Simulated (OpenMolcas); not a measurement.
# Os²⁺ among point charges: CASSCF and CASPT2 levels and susceptibility, part 2 of 2

How does a field of 6 point charges split the states of Os²⁺, and what χT follows?

OpenMolcas 26.06; ANO-RCC-VDZP, DKH2, active space 6 electrons in 5 orbitals (5d), orbitals: per spin and parity. Surroundings: 6 point charges of -1.5 e arranged as a trigonal antiprism (D3d), 2.15 Å from the ion, with a polar angle of 52.6° against the regular 54.74°.

## 7. CASPT2: IPEA 0.25, imaginary shift 0.1 (closed shells correlated: 5s 5p)

File a.inp:

```
>>> COPY JOB001 $Project.JobIph
&CASPT2
Multistate=5 1 2 3 4 5
NoMult
Frozen=14 16
IPEA=0.25
Imaginary=0.1
MaxIter=60
WThr=0.0 0.3 0.05
PrWF=0.5
NoMix
>>> COPY JOB002 $Project.JobIph
&CASPT2
Multistate=45 1 2 3 4 5 6 7 8 9 10 11 12 13 14 15 16 17 18 19 20 21 22
23 24 25 26 27 28 29 30 31 32 33 34 35 36 37 38 39 40 41 42 43 44 45
NoMult
Frozen=14 16
IPEA=0.25
Imaginary=0.1
MaxIter=60
WThr=0.0 0.3 0.05
PrWF=0.5
NoMix
>>> COPY JOB003 $Project.JobIph
&CASPT2
Multistate=50 1 2 3 4 5 6 7 8 9 10 11 12 13 14 15 16 17 18 19 20 21 22
23 24 25 26 27 28 29 30 31 32 33 34 35 36 37 38 39 40 41 42 43 44 45 46
47 48 49 50
NoMult
Frozen=14 16
IPEA=0.25
Imaginary=0.1
MaxIter=60
WThr=0.0 0.3 0.05
PrWF=0.5
NoMix
```

The run is started by

```bash
OMP_NUM_THREADS=1 MOLCAS_MEM=1689 MOLCAS_PROJECT=a pymolcas a.inp > a.log
```

The program printed:

```text
Orbital specifications:
      -----------------------

      Symmetry species                           1   2
                                                ag  au
      Frozen orbitals                           14  16
      Inactive orbitals                          1   3
      Active orbitals                            5   0
      Secondary orbitals                        16  13
      Deleted orbitals                           0   0
      Number of basis functions                 36  32
Type of calculation                        SS-CASPT2
      Fock operator                              state-specific
      IPEA shift                                 0.25
      Real shift                                 0.00
      Imaginary shift                            0.10
      The input orbitals will be transformed to quasi-canonical
Reference energy:      -17241.2208562957
      E2 (Non-variational):      -0.2436839490
      Shift correction:          -0.0002538128
      E2 (Variational):          -0.2439377618
      Total energy:          -17241.4647940574
      Residual norm:              0.0000001470
      Reference weight:           0.94972
      Contributions to the CASPT2 correlation energy
      Active & Virtual Only:         -0.0686529803
      One Inactive Excited:          -0.1125173476
      Two Inactive Excited:          -0.0625136211
Reference energy:      -17241.2208562951
      E2 (Non-variational):      -0.2437108863
      Shift correction:          -0.0002579955
      E2 (Variational):          -0.2439688818
      Total energy:          -17241.4648251768
      Residual norm:              0.0000001496
      Reference weight:           0.94954
      Contributions to the CASPT2 correlation energy
      Active & Virtual Only:         -0.0687061197
      One Inactive Excited:          -0.1125004464
      Two Inactive Excited:          -0.0625043202
::    CASPT2 Root  1     Total energy: -17241.46479406
::    CASPT2 Root  2     Total energy: -17241.46482518
::    CASPT2 Root  3     Total energy: -17241.46052862
::    CASPT2 Root  4     Total energy: -17241.40939910
::    CASPT2 Root  5     Total energy: -17241.40918037
Orbital specifications:
      -----------------------

      Symmetry species                           1   2
                                                ag  au
      Frozen orbitals                           14  16
      Inactive orbitals                          1   3
      Active orbitals                            5   0
      Secondary orbitals                        16  13
      Deleted orbitals                           0   0
      Number of basis functions                 36  32
Type of calculation                        SS-CASPT2
      Fock operator                              state-specific
      IPEA shift                                 0.25
      Real shift                                 0.00
      Imaginary shift                            0.10
      The input orbitals will be transformed to quasi-canonical
Reference energy:      -17241.1832471912
      E2 (Non-variational):      -0.2499297114
      Shift correction:          -0.0001747033
      E2 (Variational):          -0.2501044146
      Total energy:          -17241.4333516058
      Residual norm:              0.0000001199
      Reference weight:           0.94906
      Contributions to the CASPT2 correlation energy
      Active & Virtual Only:         -0.0730908693
      One Inactive Excited:          -0.1118970785
      Two Inactive Excited:          -0.0649417635
Reference energy:      -17241.1831639738
      E2 (Non-variational):      -0.2494203833
      Shift correction:          -0.0001990488
      E2 (Variational):          -0.2496194320
      Total energy:          -17241.4327834059
      Residual norm:              0.0000001862
      Reference weight:           0.94897
      Contributions to the CASPT2 correlation energy
      Active & Virtual Only:         -0.0730656028
      One Inactive Excited:          -0.1115558419
      Two Inactive Excited:          -0.0647989385
::    CASPT2 Root  1     Total energy: -17241.43335161
::    CASPT2 Root  2     Total energy: -17241.43278341
::    CASPT2 Root  3     Total energy: -17241.43269055
::    CASPT2 Root  4     Total energy: -17241.41810166
::    CASPT2 Root  5     Total energy: -17241.41619844
::    CASPT2 Root  6     Total energy: -17241.41615503
::    CASPT2 Root  7     Total energy: -17241.39461878
::    CASPT2 Root  8     Total energy: -17241.38970326
::    CASPT2 Root  9     Total energy: -17241.38952884
::    CASPT2 Root 10     Total energy: -17241.38850339
::    CASPT2 Root 11     Total energy: -17241.38840299
::    CASPT2 Root 12     Total energy: -17241.38381360
::    CASPT2 Root 13     Total energy: -17241.38262539
::    CASPT2 Root 14     Total energy: -17241.38262409
::    CASPT2 Root 15     Total energy: -17241.38412393
::    CASPT2 Root 16     Total energy: -17241.38083117
::    CASPT2 Root 17     Total energy: -17241.38095587
::    CASPT2 Root 18     Total energy: -17241.36995913
::    CASPT2 Root 19     Total energy: -17241.36957388
::    CASPT2 Root 20     Total energy: -17241.36948724
::    CASPT2 Root 21     Total energy: -17241.35704654
::    CASPT2 Root 22     Total energy: -17241.34237809
::    CASPT2 Root 23     Total energy: -17241.34248077
::    CASPT2 Root 24     Total energy: -17241.33893288
::    CASPT2 Root 25     Total energy: -17241.33771819
::    CASPT2 Root 26     Total energy: -17241.33774553
::    CASPT2 Root 27     Total energy: -17241.34152087
::    CASPT2 Root 28     Total energy: -17241.32999378
::    CASPT2 Root 29     Total energy: -17241.33294404
::    CASPT2 Root 30     Total energy: -17241.33289214
Orbital specifications:
      -----------------------

      Symmetry species                           1   2
                                                ag  au
      Frozen orbitals                           14  16
      Inactive orbitals                          1   3
      Active orbitals                            5   0
      Secondary orbitals                        16  13
      Deleted orbitals                           0   0
      Number of basis functions                 36  32
Type of calculation                        SS-CASPT2
      Fock operator                              state-specific
      IPEA shift                                 0.25
      Real shift                                 0.00
      Imaginary shift                            0.10
      The input orbitals will be transformed to quasi-canonical
Reference energy:      -17241.1867454418
      E2 (Non-variational):      -0.2515927485
      Shift correction:          -0.0001868506
      E2 (Variational):          -0.2517795990
      Total energy:          -17241.4385250409
      Residual norm:              0.0000002847
      Reference weight:           0.94860
      Contributions to the CASPT2 correlation energy
      Active & Virtual Only:         -0.0759868818
      One Inactive Excited:          -0.1101041894
      Two Inactive Excited:          -0.0655016772
Reference energy:      -17241.1517504559
      E2 (Non-variational):      -0.2505280754
      Shift correction:          -0.0002127049
      E2 (Variational):          -0.2507407803
      Total energy:          -17241.4024912362
      Residual norm:              0.0000001959
      Reference weight:           0.94828
      Contributions to the CASPT2 correlation energy
      Active & Virtual Only:         -0.0731286525
      One Inactive Excited:          -0.1144919330
      Two Inactive Excited:          -0.0629074900
::    CASPT2 Root  1     Total energy: -17241.43852504
::    CASPT2 Root  2     Total energy: -17241.40249124
::    CASPT2 Root  3     Total energy: -17241.40244713
::    CASPT2 Root  4     Total energy: -17241.40240583
::    CASPT2 Root  5     Total energy: -17241.37561382
::    CASPT2 Root  6     Total energy: -17241.37032935
::    CASPT2 Root  7     Total energy: -17241.37037743
::    CASPT2 Root  8     Total energy: -17241.35935667
::    CASPT2 Root  9     Total energy: -17241.35944373
::    CASPT2 Root 10     Total energy: -17241.35794518
::    CASPT2 Root 11     Total energy: -17241.35843117
::    CASPT2 Root 12     Total energy: -17241.35666215
::    CASPT2 Root 13     Total energy: -17241.35332022
::    CASPT2 Root 14     Total energy: -17241.34184902
::    CASPT2 Root 15     Total energy: -17241.34190263
::    CASPT2 Root 16     Total energy: -17241.34076418
::    CASPT2 Root 17     Total energy: -17241.33345083
::    CASPT2 Root 18     Total energy: -17241.33271655
::    CASPT2 Root 19     Total energy: -17241.33209472
::    CASPT2 Root 20     Total energy: -17241.33216195
::    CASPT2 Root 21     Total energy: -17241.31593818
::    CASPT2 Root 22     Total energy: -17241.31572614
::    CASPT2 Root 23     Total energy: -17241.31220915
::    CASPT2 Root 24     Total energy: -17241.31011047
::    CASPT2 Root 25     Total energy: -17241.31032372
::    CASPT2 Root 26     Total energy: -17241.30083153
::    CASPT2 Root 27     Total energy: -17241.29832124
::    CASPT2 Root 28     Total energy: -17241.29525987
::    CASPT2 Root 29     Total energy: -17241.29465204
::    CASPT2 Root 30     Total energy: -17241.28953499
```

Time for this run: 9.9 s (1 thread of Arm Neoverse V2, shared host).

SS-CASPT2: lowest energy less the reference's lowest, -0.2440 hartree; reference weights 0.926 to 0.953.

States without spin-orbit coupling:

```csv
state,degeneracy,E (cm-1),free-ion L (%)
5E,2,0,D (100)
5A1,1,940,D (100)
1A1,1,5769,G (52)
3A2,1,6904,H (48)
3E,2,7039,H (48)
3A1,1,10251,H (50)
3E,2,10674,H (39)
5E,2,12185,D (100)
1E,2,13682,I (62)
1A2,1,13696,I (57)
3A2,1,15405,H (68)
3E,2,16503,H (68)
3E,2,16758,G (53)
3A2,1,17708,P (48)
3A1,1,17777,G (68)
3E,2,18037,G (46)
3E,2,18417,G (46)
1A1,1,19576,I (73)
1E,2,20731,I (79)
3A1,1,20817,F (51)
3E,2,20911,F (54)
1E,2,23135,G (61)
1E,2,23401,G (34)
3A2,1,23651,F (98)
```

With spin-orbit coupling:

```json
{"E (cm-1)": "0", "Degeneracy": "1", "Label": "A1", "2S+1": "5", "g": ""}
{"E (cm-1)": "440", "Degeneracy": "2", "Label": "E", "2S+1": "5", "g": "0.00 0.00 9.80"}
{"E (cm-1)": "1050", "Degeneracy": "1", "Label": "A2", "2S+1": "5", "g": ""}
{"E (cm-1)": "1080", "Degeneracy": "2", "Label": "E", "2S+1": "5", "g": "0.00 0.00 2.89"}
{"E (cm-1)": "1480", "Degeneracy": "1", "Label": "A1", "2S+1": "5", "g": ""}
{"E (cm-1)": "1680", "Degeneracy": "2", "Label": "E", "2S+1": "5", "g": "0.00 0.00 0.93"}
{"E (cm-1)": "3420", "Degeneracy": "1", "Label": "A1", "2S+1": "5", "g": ""}
{"E (cm-1)": "3940", "Degeneracy": "2", "Label": "E", "2S+1": "5", "g": "0.00 0.00 0.77"}
{"E (cm-1)": "4530", "Degeneracy": "1", "Label": "A2", "2S+1": "5", "g": ""}
{"E (cm-1)": "4840", "Degeneracy": "2", "Label": "E", "2S+1": "5", "g": "0.00 0.00 4.16"}
{"E (cm-1)": "7220", "Degeneracy": "1", "Label": "A1", "2S+1": "5", "g": ""}
{"E (cm-1)": "9850", "Degeneracy": "2", "Label": "E", "2S+1": "3", "g": "0.00 0.00 0.19"}
{"E (cm-1)": "10470", "Degeneracy": "1", "Label": "A2", "2S+1": "3", "g": ""}
{"E (cm-1)": "10870", "Degeneracy": "2", "Label": "E", "2S+1": "3", "g": "0.00 0.00 0.91"}
{"E (cm-1)": "11140", "Degeneracy": "1", "Label": "A1", "2S+1": "3", "g": ""}
{"E (cm-1)": "11310", "Degeneracy": "2", "Label": "E", "2S+1": "3", "g": "0.00 0.00 1.85"}
{"E (cm-1)": "12900", "Degeneracy": "2", "Label": "E", "2S+1": "3", "g": "0.00 0.00 0.52"}
{"E (cm-1)": "14190", "Degeneracy": "1", "Label": "A1", "2S+1": "3", "g": ""}
{"E (cm-1)": "14340", "Degeneracy": "2", "Label": "E", "2S+1": "3", "g": "0.00 0.00 3.20"}
{"E (cm-1)": "14540", "Degeneracy": "1", "Label": "A2", "2S+1": "3", "g": ""}
{"E (cm-1)": "14650", "Degeneracy": "2", "Label": "E", "2S+1": "3", "g": "0.00 0.00 0.60"}
{"E (cm-1)": "14860", "Degeneracy": "1", "Label": "A2", "2S+1": "3", "g": ""}
{"E (cm-1)": "14880", "Degeneracy": "1", "Label": "A1", "2S+1": "5", "g": ""}
{"E (cm-1)": "15470", "Degeneracy": "2", "Label": "E", "2S+1": "3", "g": "0.00 0.00 0.96"}
```

Powder χT (cm³ K/mol): 0.01 at 2 K, 0.02 at 5 K, 0.04 at 10 K, 0.08 at 20 K, 0.20 at 50 K, 0.40 at 100 K, 0.67 at 150 K, 0.99 at 200 K, 1.34 at 250 K, 1.66 at 300 K.

## 8. The methods side by side

A. CASSCF
B. SS-CASPT2, IPEA 0.25, imaginary shift 0.1 (closed shells correlated: 5s 5p)

```csv
method,ground state,first state of that spin (cm-1),first gap with spin-orbit (cm-1),χT at 300 K
A,5E,5A1 786.5,41.4,3.29
B,5E,5A1 939.6,439.7,1.66
```

## 9. Outcome

The summary covers parts 1 to 2.

| quantity | value |
| --- | --- |
| method | SS-CASPT2, IPEA 0.25, imaginary shift 0.1 (closed shells correlated: 5s 5p) |
| spin-free ground state | 5E, 2-fold in its orbital part |
| first state of the same spin within the active space | 5A1 at 940 cm⁻¹ |
| lowest level | 1-fold A1 |
| next level | 439.7 cm⁻¹ |
| χT at 300 K | 1.66 cm³ K/mol |
| effective moment at 300 K | 3.65 μB |

Cost by method:

```csv
method,time of its own steps,time with the reference
A. CASSCF,24 s,24 s
"B. SS-CASPT2, IPEA 0.25, imaginary shift 0.1, +5s 5p",9.9 s,33 s
```

Times are of one thread on a shared host.

In words: The spin-free ground state (5E) comes to 100 % from free-ion D terms and keeps the highest spin of the shell. χT at 300 K is 1.66, against 3.01 cm³ K/mol for the spin alone, so spin-orbit coupling lowers it. An active space of the d shell alone favours high spin; real ions in strong fields can be low spin. CASPT2 does not keep the components of a term degenerate, and the means are used. The field of point charges can differ much from that of real complexes. With metal d orbitals alone active, the gaps between spin states are rough; where two lie within a few thousand cm-1, their order is open. Point charges carry no covalency, so the field is a model and not that of real ligands.
